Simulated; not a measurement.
# Te2Mo: a one-atom displacement scan

Aim: for Te2Mo, map the energy as atom 1 (Te) is pushed off its site.

Computed with an electronic-structure code (DFT LDA, scalar-relativistic, plane waves, PAW, unless a step's input says otherwise).

### 1 The system as given

The structure is hexagonal, space group P-6m2 (No. 187). Conventional cell: a = 3.467 Å, b = 3.467 Å, c = 17.520 Å, α = 90.00°, β = 90.00°, γ = 120.00°. Te (site symmetry 3m) is surrounded by 3 Mo at 2.69 Å. Mo (site symmetry -6m2) has 6 Te at 2.69 Å as nearest neighbours.

Coordinates:

```cif
data_structure
_symmetry_space_group_name_H-M 'P-6m2'
_symmetry_Int_Tables_number 187
_cell_length_a 3.4665
_cell_length_b 3.4665
_cell_length_c 17.5198
_cell_angle_alpha 90.000
_cell_angle_beta 90.000
_cell_angle_gamma 120.000
_cell_volume 182.33
loop_
_atom_site_label
_atom_site_type_symbol
_atom_site_symmetry_multiplicity
_atom_site_Wyckoff_symbol
_atom_site_fract_x
_atom_site_fract_y
_atom_site_fract_z
_atom_site_occupancy
Te1 Te 2 h 0.33333 0.66667 0.89753 1
Mo1 Mo 1 a 0.00000 0.00000 0.00000 1
```

It goes back to an entry of the Materials Project, which need not be the stable form.

It is the result of an earlier relaxation at this level (volume 60.78 Å³/atom; gap on the mesh: 1.24 eV).

### 2 Zero of the scan

input.yaml

```yaml
crystal:
  lattice:
    - [3.4665480215, 0.0, 0.0]
    - [-1.7332740108, 3.0021186501, 0.0]
    - [0.0, 0.0, 17.5198113284]
  atoms:
    - { symbol: Te, position: [0.3333333333, 0.6666666667, 0.8975342416] }
    - { symbol: Te, position: [0.3333333333, 0.6666666667, 0.1024657584] }
    - { symbol: Mo, position: [0.0, 0.0, 0.0] }
basis:
  ecutwfc: 420
kpoints:
  mp_grid: { grid: [12, 12, 2] }
hamiltonian:
  xc: lda
scf:
  occupations: { method: gaussian, width: 0.05 }
output:
  forces: true
  stress: true
  eigenvalues: true
```

Run with:

```
dft run input.yaml --threads 1 --pin off --max-ram 2560MiB --backend cpu --events-out ev --progress --plain --runs-dir out
```

Output:

```text
Warning: RAYON_NUM_THREADS=1 ignored (pool sized by the plan → 1); use --threads N
Engine: dft, x86_64-unknown-linux-gnu
Pseudopotentials: kind: paw
Pseudopotential: Te, paw, valence charge 16, recommended cutoff 420 eV (normal), Te.paw
Pseudopotential: Mo, paw, valence charge 14, recommended cutoff 420 eV (normal), Mo.paw
Functional definition: SPW92
  exchange = slater_x
  correlation = pw_c
Crystal: 3 atoms, lattice volume = 182.328 Å³
Basis set: ecut = 420 eV, 3533 PW (Γ)
Bands: 28, of which v1, the nominal top of the filled ones, is band 23 counted from 1 (22 counted from 0)
Symmetry: 12 space group operations
Space group: P-6m2 (ITA 187), of the structure as read, at distance tolerance 5.7e-5 Å
k-points: 38 of 288 (time reversal used)
Non-local potential: Te, projectors of the file, l = 0: 2, l = 1: 2, l = 2: 2, l = 3: 2
Non-local potential: Mo, projectors of the file, l = 0: 3, l = 1: 2, l = 2: 2, l = 3: 1
PAW form: soft (Blöchl's): semilocal exchange-correlation on the pseudo side does not see the compensation charge
PAW frozen core: Te, regenerated for the run's functional, and the local potential with it (the file was generated under x = pbe(κ = 0.804, μ = 0.2195149727645171), c = pbe(β = 0.06672455060314922))
PAW frozen core: Mo, regenerated for the run's functional, and the local potential with it (the file was generated under x = pbe(κ = 0.804, μ = 0.2195149727645171), c = pbe(β = 0.06672455060314922))
PAW one-centre angular grid: Te, 590 points (default); XC on 64 Gauss nodes
PAW one-centre angular grid: Mo, 590 points (default); XC on 64 Gauss nodes
Initial density: superposition of atomic densities (neutral atoms: chi_scale 0, normalization atom), corrected by the library's trained network
Initial wavefunctions: pseudopotential atomic-orbital guess
Functional: x = slater, c = lda
SCF iter   1: F=—  HF=-18497.973499 eV  |F-HF|=—  |Δ(HF+E_count)|=         —  Δρ=4.83e-3  dr2=2.01e-2  ethr=1.77e-3  ⟨swp⟩=9.6  Hψ=5497  notcnv=0
preconditioner: auto → Resta (q_TF=auto, 2.169 Å⁻¹)  ε∞=3.4  [insulator: Δε(μ)=1.271 eV  Ē_g=7.483 eV  σ=0.050 eV  W_gap=1.00  n_scr=30 (ndim 8)  ℏωp=11.7 eV  f_vac=0.581  D(μ)=0.00/eV (n_scr^D=0)  ε∞_Penn≈3.4  vacuum switching on, ρ_ref=4.1e-3 e/Å³]
SCF iter   2: F=—  HF=-18497.970281 eV  |F-HF|=—  |Δ(HF+E_count)|=   3.22e-3  Δρ=2.44e-3  dr2=7.48e-3  ethr=4.36e-5  ⟨swp⟩=2.1  Hψ=1803  notcnv=0  defer=25
SCF iter   3: F=—  HF=-18497.971265 eV  |F-HF|=—  |Δ(HF+E_count)|=   9.84e-4  Δρ=1.57e-3  dr2=1.16e-2  ethr=1.63e-5  ⟨swp⟩=2.8  Hψ=1972  notcnv=0
automatic band count: iteration 3 solves 27 bands in place of 28: the levels show a gap, and the empty bands left out lie too high to hold charge; the band table lists the bands solved (type scf.n_extra_bands for more)
SCF iter   4: F=—  HF=-18497.970092 eV  |F-HF|=—  |Δ(HF+E_count)|=   1.17e-3  Δρ=2.08e-4  dr2=8.92e-5  ethr=1.63e-5  ⟨swp⟩=2.0  Hψ=1212  notcnv=0
SCF iter   5: F=—  HF=-18497.970121 eV  |F-HF|=—  |Δ(HF+E_count)|=   2.94e-5  Δρ=4.51e-5  dr2=6.43e-6  ethr=1.94e-7  ⟨swp⟩=3.3  Hψ=2204  notcnv=0
SCF iter   6: F=—  HF=-18497.970123 eV  |F-HF|=—  |Δ(HF+E_count)|=   1.47e-6  Δρ=2.02e-5  dr2=1.24e-6  ethr=1.40e-8  ⟨swp⟩=3.0  Hψ=1883  notcnv=0
SCF iter   7: F=-18497.970123 eV  HF=-18497.970123 eV  |F-HF|=3.10e-8  |Δ(HF+E_count)|=   1.99e-7  Δρ=4.26e-6  dr2=7.48e-8  ethr=2.17e-10  ⟨swp⟩=5.5  Hψ=5127  notcnv=0
SCF 1 converged in 7 iterations: F = -18497.970123 eV  dr2 = 7.48e-8
SCF converged after 7 iterations
Free energy (F): -18497.970123 eV
Harris-Foulkes:  -18497.970123 eV  (|F-HF|=3.10e-8)
Internal energy: -18497.970123 eV  (E = F + TS)
E sigma→0 (E₀):  -18497.970123 eV
Fermi energy:    2.526436 eV
--- Per-component energies (eV) ---
  E_band       = -1046.844548
  E_kinetic    = 809.281647
  E_local      = -28400.987093  (includes V_loc(G=0)·N_el)
  E_nonlocal   = -460.068302
  E_hartree    = 14179.771289
  E_xc         = -431.604335
  E_vxc        = -440.346556  (∫ρ·V_xc dr)
  E_paw        = -12110.743598  (= ΣΔE_a)
  E_vpaw       = -914.225198  (= ΣTr[D̂ρ^β])
  E_aug_tail   = -0.000342  (compensation charges beyond the density's cutoff)
  E_ewald      = 7914.550474
  E_core_change = 1.830139  (= ΣΔE_core)
  E_smearing   = -0.000000  (= −TS)
  E_closure    = 0.000000  (closes the sum)
  Σ components = -18497.970123   (vs F -18497.970123, Δ=0.00e0)
--- Forces (eV/Å), atoms counted from 1 ---
  atom   1  Te    -0.00000000     0.00000000     0.00441775
  atom   2  Te    -0.00000000     0.00000000    -0.00441775
  atom   3  Mo     0.00000000     0.00000000     0.00000000
  max |Σ_I F_I| component: 1.39e-17 eV/Å
--- Stress (GPa, compression-positive) ---
        0.000099       0.000000       0.000000
        0.000000       0.000099       0.000000
        0.000000       0.000000      -0.014355
  P = ⅓ Tr σ = -0.0047 GPa (-0.047 kbar)
--- Band table (eV; the first three rows and the last of 38) ---
  k-point 0: bands = ["-58.5364", "-34.4894", "-34.4894", "-34.4753", "-34.4753", "-34.4165", "-34.4165", "-34.4042", "-34.4042", "-34.3944", "-34.3845", "-32.7950", "-32.5904", "-32.5904", "-11.0064", "-10.0241", "-3.2514", "0.0301", "0.2622", "0.2622", "1.0876", "1.0876", "1.3161", "5.2613", "5.2613", "5.5687", "5.5687"]
  k-point 1: bands = ["-58.5364", "-34.4894", "-34.4894", "-34.4753", "-34.4753", "-34.4165", "-34.4165", "-34.4042", "-34.4042", "-34.3944", "-34.3845", "-32.7950", "-32.5904", "-32.5904", "-11.0064", "-10.0241", "-3.2514", "0.0300", "0.2622", "0.2622", "1.0876", "1.0876", "1.3161", "5.2613", "5.2613", "5.5687", "5.5687"]
  k-point 2: bands = ["-58.5356", "-34.4886", "-34.4875", "-34.4767", "-34.4736", "-34.4172", "-34.4170", "-34.4067", "-34.4044", "-34.3936", "-34.3836", "-32.7890", "-32.6018", "-32.5925", "-10.9032", "-9.9529", "-3.1383", "-0.1455", "0.0410", "0.3494", "0.9527", "1.1640", "1.3183", "4.8292", "4.9408", "5.3405", "5.3442"]
  k-point 37: bands = ["-58.5233", "-34.4984", "-34.4693", "-34.4609", "-34.4603", "-34.4398", "-34.4253", "-34.4114", "-34.4107", "-34.3862", "-34.3691", "-32.7282", "-32.6975", "-32.6764", "-8.4823", "-8.3145", "-2.8160", "-2.6277", "-2.0521", "-1.1589", "-1.0157", "0.1365", "1.9062", "3.1467", "3.7850", "4.6590", "6.2840"]
```

Run time: 40 s. Hardware: 1 thread of AMD EPYC (Zen 3), shared host; peak memory 0.45 GiB.

Reference values: F = -18497.9701 eV; pressure 0.00 GPa; largest force 0.004 eV/Å; gap on the mesh 1.24 eV.

### 3 The scan: a one-atom displacement scan

Atom 1 (Te) is moved by x along the Cartesian unit vector (0.000, 0.000, 1.000); the cell and all other atoms stay fixed. Forces below are components along that vector, summed over the moved atoms. In a periodic cell its images move with it.

### 4 Point x = -0.600 Å

input.yaml, as its differences from that of step 2:

```diff
@@ -6,3 +6,3 @@
   atoms:
-    - { symbol: Te, position: [0.3333333333, 0.6666666667, 0.8975342416] }
+    - { symbol: Te, position: [0.3333333333, 0.6666666667, 0.8632872975] }
     - { symbol: Te, position: [0.3333333333, 0.6666666667, 0.1024657584] }
```

Run with:

```
dft run input.yaml --threads 1 --pin off --max-ram 2560MiB --backend cpu --events-out ev --progress --plain --runs-dir out
```

Output (excerpt; [...] marks lines left out):

```text
Warning: RAYON_NUM_THREADS=1 ignored (pool sized by the plan → 1); use --threads N
[...]
Pseudopotentials: kind: paw
Pseudopotential: Te, paw, valence charge 16, recommended cutoff 420 eV (normal), Te.paw
Pseudopotential: Mo, paw, valence charge 14, recommended cutoff 420 eV (normal), Mo.paw
Functional definition: SPW92
[...]
Crystal: 3 atoms, lattice volume = 182.328 Å³
Basis set: ecut = 420 eV, 3533 PW (Γ)
Bands: 28, of which v1, the nominal top of the filled ones, is band 23 counted from 1 (22 counted from 0)
Symmetry: 6 space group operations
Space group: P3m1 (ITA 156), of the structure as read, at distance tolerance 5.7e-5 Å
k-points: 38 of 288 (time reversal used)
[...]
SCF iter   1: F=—  HF=-18496.644721 eV  |F-HF|=—  |Δ(HF+E_count)|=         —  Δρ=7.73e-3  dr2=2.67e-1  ethr=1.77e-3  ⟨swp⟩=9.3  Hψ=5353  notcnv=0
[...]
SCF iter   8: F=-18496.619912 eV  HF=-18496.619912 eV  |F-HF|=4.75e-9  |Δ(HF+E_count)|=   1.11e-7  Δρ=2.47e-6  dr2=1.55e-8  ethr=2.17e-10  ⟨swp⟩=8.9  Hψ=4931  notcnv=0
[...]
SCF converged after 8 iterations
Free energy (F): -18496.619912 eV
[...]
E sigma→0 (E₀):  -18496.618557 eV
Entropy (-TS):   -0.002709 eV (-0.903 meV/atom)
Fermi energy:    2.493331 eV
[...]
--- Forces (eV/Å), atoms counted from 1 ---
  atom   1  Te     0.00000000     0.00000000     3.09486664
  atom   2  Te    -0.00000000    -0.00000000    -0.65706769
  atom   3  Mo    -0.00000000    -0.00000000    -2.43780261
[...]
--- Stress (GPa, compression-positive) ---
       -2.797526       0.000000      -0.000000
        0.000000      -2.797526      -0.000000
       -0.000000      -0.000000      -7.550762
  P = ⅓ Tr σ = -4.3819 GPa (-43.819 kbar)
--- Band table (eV; the first three rows and the last of 38) ---
[...]
```

Run time: 39 s. Hardware: 1 thread of AMD EPYC (Zen 3), shared host; peak memory 0.46 GiB.

### 5 At x = 0.480 Å

input.yaml, as its differences from that of step 4:

```diff
@@ -6,3 +6,3 @@
   atoms:
-    - { symbol: Te, position: [0.3333333333, 0.6666666667, 0.8632872975] }
+    - { symbol: Te, position: [0.3333333333, 0.6666666667, 0.9249317969] }
     - { symbol: Te, position: [0.3333333333, 0.6666666667, 0.1024657584] }
```

Run with:

```
dft run input.yaml --threads 1 --pin off --max-ram 2560MiB --backend cpu --events-out ev --progress --plain --runs-dir out
```

Output (excerpt; [...] marks lines left out):

```text
[...]
SCF converged after 8 iterations
Free energy (F): -18495.894516 eV
[...]
E sigma→0 (E₀):  -18495.893357 eV
Entropy (-TS):   -0.002318 eV (-0.773 meV/atom)
Fermi energy:    2.529836 eV
[...]
--- Forces (eV/Å), atoms counted from 1 ---
  atom   1  Te    -0.00000000    -0.00000000    -8.72668470
  atom   2  Te     0.00000000     0.00000000     1.23551704
  atom   3  Mo     0.00000000     0.00000000     7.49124998
[...]
--- Stress (GPa, compression-positive) ---
        9.021605       0.000000       0.000000
        0.000000       9.021605       0.000000
        0.000000       0.000000      12.033751
  P = ⅓ Tr σ = 10.0257 GPa (100.257 kbar)
--- Band table (eV; the first three rows and the last of 38) ---
[...]
```

It took 37 s on 1 thread of AMD EPYC (Zen 3), shared host; peak memory 0.46 GiB.

### 6 x = -0.360 Å

input.yaml, as its differences from that of step 5:

```diff
@@ -6,3 +6,3 @@
   atoms:
-    - { symbol: Te, position: [0.3333333333, 0.6666666667, 0.9249317969] }
+    - { symbol: Te, position: [0.3333333333, 0.6666666667, 0.8769860751] }
     - { symbol: Te, position: [0.3333333333, 0.6666666667, 0.1024657584] }
```

Run with:

```
dft run input.yaml --threads 1 --pin off --max-ram 2560MiB --backend cpu --events-out ev --progress --plain --runs-dir out
```

Output (excerpt; [...] marks lines left out):

```text
[...]
SCF converged after 9 iterations
Free energy (F): -18497.359126 eV
[...]
E sigma→0 (E₀):  -18497.359126 eV
Fermi energy:    2.502107 eV
[...]
--- Forces (eV/Å), atoms counted from 1 ---
  atom   1  Te     0.00000000     0.00000000     2.82443893
  atom   2  Te    -0.00000000    -0.00000000    -0.45249683
  atom   3  Mo    -0.00000000    -0.00000000    -2.37170903
[...]
--- Stress (GPa, compression-positive) ---
       -1.976462       0.000000      -0.000000
        0.000000      -1.976462      -0.000000
       -0.000000      -0.000000      -6.062933
  P = ⅓ Tr σ = -3.3386 GPa (-33.386 kbar)
--- Band table (eV; the first three rows and the last of 38) ---
  k-point 0: bands = ["-58.5177", "-34.4043", "-34.4043", "-34.3823", "-34.3823", "-34.3565", "-34.3565", "-34.3561", "-34.3066", "-34.3066", "-34.2828", "-32.7503", "-32.5224", "-32.5224", "-10.5983", "-9.9530", "-2.8941", "-0.4109", "0.7810", "0.7810", "1.3474", "1.7234", "1.7234", [...]
[...]
```

Run time: 36 s. Hardware: 1 thread of AMD EPYC (Zen 3), shared host; peak memory 0.46 GiB.

(Part 1 of 2 ends here.)
